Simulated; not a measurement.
# Al2Ru(100) (I4/mmm bulk, slab 7 Å thick) with one Li in place of Al in a 2 × 1 cell: simulated STM

Aim: relax Al2Ru(100) (I4/mmm bulk, slab 7 Å thick) with one Li in place of Al in a 2 × 1 cell, then simulate its STM images at several biases.

Method: DFT PBE, scalar-relativistic, plane waves, PAW.

## 1. Starting point

The structure is monoclinic, space group Pm (No. 6). Conventional cell: a = 8.444 Å, b = 6.242 Å, c = 24.242 Å, α = 90.00°, β = 90.00°, γ = 90.00°. Around Al (site symmetry m) lie 3 Ru at 2.58 to 2.88 Å and 3 Al at 2.69 Å. Ru (site symmetry m) is surrounded by 6 Al at 2.58 to 2.88 Å. Around Al (site symmetry 1) lie 5 Ru at 2.58 to 2.88 Å and 5 Al at 2.69 Å. Only part of the 24 independent sites is listed.

As a file:

```
CELL_PARAMETERS angstrom
6.24169 0.00000 0.00000
0.00000 8.44361 0.00000
0.00000 0.00000 24.24169
ATOMIC_POSITIONS crystal
Al 0.25000 0.84080 0.37126
Al 0.75000 0.84080 0.37126
Al 0.25000 0.15920 0.37126
Al 0.75000 0.15920 0.37126
Ru 0.25000 0.50000 0.37126
Ru 0.75000 0.50000 0.37126
Al 0.00000 0.34080 0.43563
Al 0.50000 0.34080 0.43563
Al 0.00000 0.65920 0.43563
Al 0.50000 0.65920 0.43563
Ru 0.00000 0.00000 0.43563
Ru 0.50000 0.00000 0.43563
Al 0.25000 0.84080 0.50000
Al 0.75000 0.84080 0.50000
Al 0.25000 0.15920 0.50000
Al 0.75000 0.15920 0.50000
Ru 0.25000 0.50000 0.50000
Ru 0.75000 0.50000 0.50000
Al 0.00000 0.34080 0.56437
Al 0.50000 0.34080 0.56437
Al 0.00000 0.65920 0.56437
Al 0.50000 0.65920 0.56437
Ru 0.00000 0.00000 0.56437
Ru 0.50000 0.00000 0.56437
Al 0.25000 0.84080 0.62874
Al 0.75000 0.84080 0.62874
Al 0.25000 0.15920 0.62874
Li 0.75000 0.15920 0.62874
Ru 0.25000 0.50000 0.62874
Ru 0.75000 0.50000 0.62874
```

Slab cut from the bulk at the bulk's listed lattice constants, lower half held.

## 2. Relaxing the atoms

The input, input.yaml:

```yaml
crystal:
  lattice:
    - [6.24168648, 0.0, 0.0]
    - [0.0, 8.44361118, 0.0]
    - [0.0, 0.0, 24.2416864065]
  atoms:
    - { symbol: Al, position: [0.25, 0.84079781, 0.3712612996] }
    - { symbol: Al, position: [0.75, 0.84079781, 0.3712612996] }
    - { symbol: Al, position: [0.25, 0.15920219, 0.3712612996] }
    - { symbol: Al, position: [0.75, 0.15920219, 0.3712612996] }
    - { symbol: Ru, position: [0.25, 0.5, 0.3712612996] }
    - { symbol: Ru, position: [0.75, 0.5, 0.3712612996] }
    - { symbol: Al, position: [0.0, 0.34079781, 0.4356306498] }
    - { symbol: Al, position: [0.5, 0.34079781, 0.4356306498] }
    - { symbol: Al, position: [0.0, 0.65920219, 0.4356306498] }
    - { symbol: Al, position: [0.5, 0.65920219, 0.4356306498] }
    - { symbol: Ru, position: [0.0, 0.0, 0.4356306498] }
    - { symbol: Ru, position: [0.5, 0.0, 0.4356306498] }
    - { symbol: Al, position: [0.25, 0.84079781, 0.5] }
    - { symbol: Al, position: [0.75, 0.84079781, 0.5] }
    - { symbol: Al, position: [0.25, 0.15920219, 0.5] }
    - { symbol: Al, position: [0.75, 0.15920219, 0.5] }
    - { symbol: Ru, position: [0.25, 0.5, 0.5] }
    - { symbol: Ru, position: [0.75, 0.5, 0.5] }
    - { symbol: Al, position: [0.0, 0.34079781, 0.5643693502] }
    - { symbol: Al, position: [0.5, 0.34079781, 0.5643693502] }
    - { symbol: Al, position: [0.0, 0.65920219, 0.5643693502] }
    - { symbol: Al, position: [0.5, 0.65920219, 0.5643693502] }
    - { symbol: Ru, position: [0.0, 0.0, 0.5643693502] }
    - { symbol: Ru, position: [0.5, 0.0, 0.5643693502] }
    - { symbol: Al, position: [0.25, 0.84079781, 0.6287387004] }
    - { symbol: Al, position: [0.75, 0.84079781, 0.6287387004] }
    - { symbol: Al, position: [0.25, 0.15920219, 0.6287387004] }
    - { symbol: Li, position: [0.75, 0.15920219, 0.6287387004] }
    - { symbol: Ru, position: [0.25, 0.5, 0.6287387004] }
    - { symbol: Ru, position: [0.75, 0.5, 0.6287387004] }
basis:
  ecutwfc: 420.0
  fft_grid_basis: typed
kpoints:
  mp_grid: { grid: [4, 3, 1] }
hamiltonian:
  xc: pbe
  pseudopotentials: { kind: paw }
scf:
  occupations: { method: gaussian, width: 0.1 }
output:
  forces: true
  eigenvalues: true
efield:
  axis: 3
  dipole_correction: true
  ramp_width: 0.04
relax:
  adjacent_minimum: "off"
  f_tol: 0.04
  max_steps: 40
  constraints: [{ sites: [0, 1, 2, 3, 4, 5, 6, 7, 8, 9, 10, 11] }]
```

On the command line:

```bash
$ dft run input.yaml --threads 4 --pin off --max-ram 8847MiB --backend cpu --events-out ev --progress --plain --runs-dir out
```

Log:

```text
Warning: RAYON_NUM_THREADS=4 ignored (pool sized by the plan → 4); use --threads N
Engine: dft, aarch64-unknown-linux-gnu
Pseudopotentials: kind: paw
Pseudopotential: Al, paw, valence charge 3, recommended cutoff 420 eV (normal), Al.paw
Pseudopotential: Ru, paw, valence charge 16, recommended cutoff 420 eV (normal), Ru.paw
Pseudopotential: Li, paw, valence charge 3, recommended cutoff 420 eV (normal), Li.paw
Functional definition: PBE
  parameter kappa = 0.804
  parameter beta = 0.06672455060314922
  exchange = pbe_x(kappa = kappa, mu = beta*pi^2/3)
  correlation = pbe_c(beta = beta)
Crystal: 30 atoms, lattice volume = 1277.594 Å³
Basis set: ecut = 420 eV, 25005 PW (Γ), exchange–correlation on 90×120×360 points (8 copies of the dense FFT grid, shifted against one another)
Bands: 140, of which v1, the nominal top of the filled ones, is band 110 counted from 1 (109 counted from 0)
Symmetry: 2 space group operations
Space group: Pm (ITA 6), of the structure as read, at distance tolerance 1.1e-4 Å
k-points: 6 of 12 (time reversal used)
Non-local potential: Al, projectors of the file, l = 0: 2, l = 1: 2, l = 2: 1
Non-local potential: Ru, projectors of the file, l = 0: 3, l = 1: 2, l = 2: 2, l = 3: 1
Non-local potential: Li, projectors of the file, l = 0: 3, l = 1: 2, l = 2: 1
PAW form: soft (Blöchl's): semilocal exchange-correlation on the pseudo side does not see the compensation charge
PAW one-centre angular grid: Al, 110 points (default); XC on 64 Gauss nodes
PAW one-centre angular grid: Ru, 590 points (default); XC on 64 Gauss nodes
PAW one-centre angular grid: Li, 110 points (default); XC on 64 Gauss nodes
Initial density: superposition of atomic densities (neutral atoms: chi_scale 0, normalization atom), corrected by the library's trained network
Initial wavefunctions: pseudopotential atomic-orbital guess
Functional: x = pbe(κ = 0.804, μ = 0.2195149727645171), c = pbe(β = 0.06672455060314922)
SCF iter   1: F=—  HF=-69206.701994 eV  |F-HF|=—  |Δ(HF+E_count)|=         —  Δρ=4.80e-3  dr2=8.97e-1  ethr=1.77e-3  p=0.042 e·Å  D=5.97e-3 V/Å  ΔV_dip=-0.14 eV  dr2_dipole=3.34e-1  V_vac-E_F(+/−)=4.11/4.26 eV  ⟨swp⟩=8.8  Hψ=4211  notcnv=0  defer=6
efield: sawtooth ramp at fractional position 0.9800 (placed from the atoms, in the widest stretch of the axis that holds none; the zero of the levels goes with the place), width 0.0400; the density the first Hamiltonian is built on has a dipole p = 0.042 e·Å; the dipole correction subtracts the counter field D = 5.97e-3 V/Å, which shifts the + side's vacuum level by -0.14 eV against the − side's; the planar-averaged density in the ramp window peaks in size at 1.0e-5 e/Å³
preconditioner: auto → LDOS  [metal: Δε(μ)=0.015 eV  Ē_g=5.312 eV  σ=0.100 eV  W_gap=0.08  n_scr=178 (ndim 8)  ℏωp=12.2 eV  f_vac=0.575  D(μ)=18.77/eV (n_scr^D=98)  β→1.0]
SCF iter   2: F=—  HF=-69206.673479 eV  |F-HF|=—  |Δ(HF+E_count)|=   2.85e-2  Δρ=2.19e-3  dr2=1.08e-1  ethr=4.08e-4  p=0.076 e·Å  D=1.07e-2 V/Å  ΔV_dip=-0.26 eV  dr2_dipole=4.27e-3  V_vac-E_F(+/−)=4.02/4.28 eV  ⟨swp⟩=2.2  Hψ=1113  notcnv=0  defer=81
SCF iter   3: F=—  HF=-69206.664621 eV  |F-HF|=—  |Δ(HF+E_count)|=   8.86e-3  Δρ=8.66e-4  dr2=1.93e-2  ethr=4.92e-5  p=0.076 e·Å  D=1.08e-2 V/Å  ΔV_dip=-0.26 eV  dr2_dipole=2.98e-3  V_vac-E_F(+/−)=4.04/4.31 eV  ⟨swp⟩=2.2  Hψ=1202  notcnv=0  defer=81
SCF iter   4: F=—  HF=-69206.662880 eV  |F-HF|=—  |Δ(HF+E_count)|=   1.74e-3  Δρ=3.28e-4  dr2=3.15e-3  ethr=8.76e-6  p=0.080 e·Å  D=1.13e-2 V/Å  ΔV_dip=-0.28 eV  dr2_dipole=2.87e-4  V_vac-E_F(+/−)=4.05/4.32 eV  ⟨swp⟩=2.0  Hψ=1152  notcnv=0  defer=78
SCF iter   5: F=—  HF=-69206.662648 eV  |F-HF|=—  |Δ(HF+E_count)|=   2.32e-4  Δρ=1.48e-4  dr2=8.39e-4  ethr=1.43e-6  p=0.082 e·Å  D=1.17e-2 V/Å  ΔV_dip=-0.28 eV  dr2_dipole=5.45e-6  V_vac-E_F(+/−)=4.05/4.33 eV  ⟨swp⟩=2.5  Hψ=1320  notcnv=0  defer=68
SCF iter   6: F=—  HF=-69206.662613 eV  |F-HF|=—  |Δ(HF+E_count)|=   3.48e-5  Δρ=4.40e-5  dr2=7.18e-5  ethr=3.81e-7  p=0.084 e·Å  D=1.19e-2 V/Å  ΔV_dip=-0.29 eV  dr2_dipole=2.24e-7  V_vac-E_F(+/−)=4.05/4.34 eV  ⟨swp⟩=2.2  Hψ=1082  notcnv=0  defer=68
SCF iter   7: F=-69206.662628 eV  HF=-69206.662628 eV  |F-HF|=6.72e-7  |Δ(HF+E_count)|=   1.51e-5  Δρ=1.70e-5  dr2=9.73e-6  ethr=1.82e-8  p=0.084 e·Å  D=1.20e-2 V/Å  ΔV_dip=-0.29 eV  dr2_dipole=1.90e-8  V_vac-E_F(+/−)=4.06/4.35 eV  ⟨swp⟩=20.5  Hψ=4466  notcnv=0
SCF 1 converged in 7 iterations: F = -69206.662628 eV  dr2 = 9.73e-6
relax step   1: F+E_penalty+E_count = -69206.66262779 eV  Δ(F+E_penalty+E_count) = +0.000e0 eV  max|allowed force component| = 1.437e0 eV/Å  Δτ_max = 0.0000 Å  (7 SCF iters, dr2 threshold 4.00e-5 eV, accepted)
[... 14 lines left out ...]
relax step   2: F+E_penalty+E_count = -69207.33471287 eV  Δ(F+E_penalty+E_count) = -6.721e-1 eV  max|allowed force component| = 3.695e-1 eV/Å  Δτ_max = 0.1998 Å  (7 SCF iters, dr2 threshold 1.00e-4 eV, accepted)
[... 10 lines left out ...]
relax step   3: F+E_penalty+E_count = -69207.44894683 eV  Δ(F+E_penalty+E_count) = -1.142e-1 eV  max|allowed force component| = 1.918e-1 eV/Å  Δτ_max = 0.1954 Å  (7 SCF iters, dr2 threshold 8.53e-6 eV, accepted)
[... 10 lines left out ...]
relax step   4: F+E_penalty+E_count = -69207.46823864 eV  Δ(F+E_penalty+E_count) = -1.929e-2 eV  max|allowed force component| = 1.159e-1 eV/Å  Δτ_max = 0.0959 Å  (7 SCF iters, dr2 threshold 2.43e-6 eV, accepted)
[... 9 lines left out ...]
relax step   5: F+E_penalty+E_count = -69207.47241238 eV  Δ(F+E_penalty+E_count) = -4.174e-3 eV  max|allowed force component| = 5.664e-2 eV/Å  Δτ_max = 0.0208 Å  (6 SCF iters, dr2 threshold 3.62e-6 eV, accepted)
[... 10 lines left out ...]
relax step   6: F+E_penalty+E_count = -69207.47336401 eV  Δ(F+E_penalty+E_count) = -9.516e-4 eV  max|allowed force component| = 1.040e-2 eV/Å  Δτ_max = 0.0120 Å  (7 SCF iters, accepted)
SCF converged after 7 iterations
Free energy (F): -69207.473364 eV
Harris-Foulkes:  -69207.473364 eV  (|F-HF|=3.30e-8)
Internal energy: -69207.380212 eV  (E = F + TS)
E sigma→0 (E₀):  -69207.426788 eV
Entropy (-TS):   -0.093152 eV (-3.105 meV/atom)
Fermi energy:    1.669830 eV
Dipole field:    D = 0.015688 V/Å  (p = 0.110765 e·Å, saw-weighted, corrected)
Work function:   Φ+ = 3.9590 eV   Φ− = 4.3393 eV
Levels:          The Fermi level and band energies are counted from a zero that moves with the ramp; work functions are not
--- Per-component energies (eV) ---
  E_band       = -4117.788018
  E_kinetic    = 5624.961337
  E_local      = -175916.382322  (includes V_loc(G=0)·N_el)
  E_nonlocal   = 3611.213743
  E_hartree    = 83915.262730
  E_xc         = -2669.275732
  E_vxc        = -2952.346363  (∫ρ·V_xc dr)
  E_paw        = -43519.887697  (= ΣΔE_a)
  E_vpaw       = -2315.674979  (= ΣTr[D̂ρ^β])
  E_aug_tail   = -0.001776  (compensation charges beyond the density's cutoff)
  E_efield     = 0.000869  (sawtooth field / dipole correction)
  E_vefield    = -0.108500  (∫n·V_field dr)
  E_ewald      = 59746.728636
  E_smearing   = -0.093152  (= −TS)
  E_closure    = 0.000000  (closes the sum)
  Σ components = -69207.473364   (vs F -69207.473364, Δ=0.00e0)
--- Forces (eV/Å), atoms counted from 1 ---
  atom   1  Al     0.00000000    -1.21671250     0.01375399
  atom   2  Al     0.00000000    -1.21909889     0.02256904
  atom   3  Al     0.00000000     1.23034332    -0.01822193
  atom   4  Al     0.00000000     1.23106017     0.02269255
  atom   5  Ru     0.00000000     0.00550988     1.28779206
  atom   6  Ru     0.00000000    -0.01012235     1.31698218
  atom   7  Al    -0.05819041     0.36103966    -0.63056962
  atom   8  Al     0.05819041     0.36103966    -0.63056962
  atom   9  Al     0.07628546    -0.49306271    -0.53964612
  atom  10  Al    -0.07628546    -0.49306271    -0.53964612
  atom  11  Ru    -0.01213932     0.12184564    -0.15064361
  atom  12  Ru     0.01213932     0.12184564    -0.15064361
  atom  13  Al     0.00000000    -0.00421317     0.00156838
  atom  14  Al     0.00000000    -0.00283300     0.00486715
  atom  15  Al     0.00000000    -0.00067076    -0.00094244
  atom  16  Al     0.00000000    -0.00828337     0.00220058
  atom  17  Ru     0.00000000    -0.00397269    -0.00163101
  atom  18  Ru     0.00000000    -0.00436632    -0.00307685
  atom  19  Al     0.00232089     0.00168028    -0.00149490
  atom  20  Al    -0.00232089     0.00168028    -0.00149490
  atom  21  Al    -0.00021234     0.00748539     0.00111997
  atom  22  Al     0.00021234     0.00748539     0.00111997
  atom  23  Ru    -0.00249190     0.01040351     0.00234622
  atom  24  Ru     0.00249190     0.01040351     0.00234622
  atom  25  Al     0.00000000    -0.00606436    -0.00325669
  atom  26  Al     0.00000000    -0.00324033    -0.00593050
  atom  27  Al     0.00000000    -0.00346525    -0.00506673
  atom  28  Li     0.00000000    -0.00454354     0.00530559
  atom  29  Ru     0.00000000     0.00966476    -0.00160504
  atom  30  Ru     0.00000000    -0.00774950    -0.00036045
  max |Σ_I F_I| component: 1.36e-4 eV/Å
--- Band table (eV; the first three rows and the last of 6) ---
  k-point 0: bands = ["-70.6546", "-70.6460", "-70.6360", "-70.6109", "-70.4542", "-70.4456", "-70.0346", "-69.9716", "-69.9637", "-69.9446", "-44.9154", "-40.8245", "-40.7728", "-40.7347", "-40.7177", "-40.7045", "-40.6979", "-40.6937", "-40.6431", "-40.6297", "-40.6165", "-40.5966", "-40.5963", "-40.5636", "-40.5075", "-40.4963", "-40.4853", "-40.4378", "-40.4050", "-40.1588", "-40.1547", "-40.1449", "-40.1337", "-40.0771", "-40.0469", "-39.9666", "-39.9507", "-39.9455", "-39.9276", "-39.9107", "-39.8223", "-8.3654", "-6.9041", "-6.6229", "-5.8113", "-5.4471", "-4.9217", "-4.8384", "-4.7701", "-4.3611", "-4.2949", "-4.1028", "-3.9903", "-3.9678", "-3.8142", "-3.5880", "-2.9836", "-2.9140", "-2.6680", "-2.6047", "-2.4540", "-2.3823", "-2.2382", "-2.1861", "-1.9917", "-1.9711", "-1.8245", "-1.6946", "-1.5736", "-1.2982", "-1.1607", "-1.0220", "-1.0007", "-0.9313", "-0.9147", "-0.8481", "-0.7462", "-0.7266", "-0.5854", "-0.4327", "-0.2945", "-0.2739", "-0.2427", "-0.1793", "-0.1421", "-0.1365", "-0.0932", "-0.0049", "0.0422", "0.0879", "0.1781", "0.3109", "0.3959", "0.4220", "0.4514", "0.5587", "0.7066", "0.7610", "0.7866", "0.8366", "0.9917", "1.0483", "1.0743", "1.1529", "1.1582", "1.2760", "1.3517", "1.5187", "1.5243", "1.5513", "1.5660", "1.7328", "1.7425", "2.1413", "2.2455", "2.4023", "2.5323", "2.7221", "2.7758", "3.0961", "3.1226", "3.2116", "3.3169", "3.5296", "3.6875", "3.9457", "4.0394", "4.2724", "4.3742", "4.5658", "4.6985", "4.7754", "5.0192", "5.2257", "5.4101", "5.4267", "5.4514", "5.5427", "5.8264", "5.9131"]
[... 3 lines left out ...]
--- Relaxed structure (6 steps of the walk, 6 accepted, 0 SCFs on fresh bases) ---
  F+E_penalty+E_count = -69207.47336401 eV   max|allowed force component| = 1.040e-2 eV/Å
  atoms:
    - { symbol: Al, position: [0.25, 0.84079781, 0.37126129960000004] }
    - { symbol: Al, position: [0.7500000000000001, 0.84079781, 0.37126129960000004] }
    - { symbol: Al, position: [0.25, 0.15920219000000002, 0.37126129960000004] }
    - { symbol: Al, position: [0.7500000000000001, 0.15920219000000002, 0.37126129960000004] }
    - { symbol: Ru, position: [0.25, 0.5, 0.37126129960000004] }
    - { symbol: Ru, position: [0.7500000000000001, 0.5, 0.37126129960000004] }
    - { symbol: Al, position: [0.0, 0.34079781000000003, 0.4356306498] }
    - { symbol: Al, position: [0.5, 0.34079781000000003, 0.4356306498] }
    - { symbol: Al, position: [0.0, 0.65920219, 0.4356306498] }
    - { symbol: Al, position: [0.5, 0.65920219, 0.4356306498] }
    - { symbol: Ru, position: [0.0, 0.0, 0.4356306498] }
    - { symbol: Ru, position: [0.5, 0.0, 0.4356306498] }
    - { symbol: Al, position: [0.25, 0.8481230592415919, 0.5024972570452323] }
    - { symbol: Al, position: [0.7500000000000001, 0.8432560680789237, 0.5023611570763561] }
    - { symbol: Al, position: [0.25, 0.1631746311846741, 0.5042087070690802] }
    - { symbol: Al, position: [0.7500000000000001, 0.15691824446716315, 0.5040608384736067] }
    - { symbol: Ru, position: [0.25, 0.49423214662528825, 0.5004497139916185] }
    - { symbol: Ru, position: [0.7500000000000001, 0.49944774596918445, 0.5006802885184759] }
    - { symbol: Al, position: [-0.01320753609396076, 0.34427504421863836, 0.5704925313127933] }
    - { symbol: Al, position: [0.5132075360939609, 0.34427504421863836, 0.5704925313127933] }
    - { symbol: Al, position: [0.008934207223682395, 0.6556364185050602, 0.5645533618015858] }
    - { symbol: Al, position: [0.4910657927763176, 0.6556364185050602, 0.5645533618015858] }
    - { symbol: Ru, position: [0.002799832790491613, -0.0022909614679158348, 0.5699575139879366] }
    - { symbol: Ru, position: [0.4972001672095085, -0.0022909614679158348, 0.5699575139879366] }
    - { symbol: Al, position: [0.25, 0.8219127908374333, 0.6332765194879921] }
    - { symbol: Al, position: [0.7500000000000001, 0.8296212668450865, 0.6283072787881772] }
    - { symbol: Al, position: [0.25, 0.17292680636686097, 0.6301046164090852] }
    - { symbol: Li, position: [0.7500000000000001, 0.16693160946945, 0.6465205025446107] }
    - { symbol: Ru, position: [0.25, 0.4981432399978876, 0.6272031758246998] }
    - { symbol: Ru, position: [0.7500000000000001, 0.5305257437037749, 0.6268976526778841] }
```

It took 7.1 min on 4 threads of Arm Neoverse N1, shared host; peak memory 3.6 GiB.

The steps of the relaxation:

```csv
step,E - E(step 1) (eV/cell),largest force component (eV/Å)
1,0.0000,1.4371
2,-0.6721,0.3695
3,-0.7863,0.1918
4,-0.8056,0.1159
5,-0.8098,0.0566
6,-0.8107,0.0104
```

Step 1 is the start.

A dipole layer in the vacuum cancels the field that periodic copies would set up if the slab's two faces differ.

Atoms 1, 2, 3, 4, 5, 6, 7, 8, 9, 10, 11, 12, counted from 1, stay fixed.

From the log: work function 3.96 eV (top face), 4.34 eV (bottom face); dipole along +c 0.111 e·Å per cell.

(Part 1 of 2 ends here.)
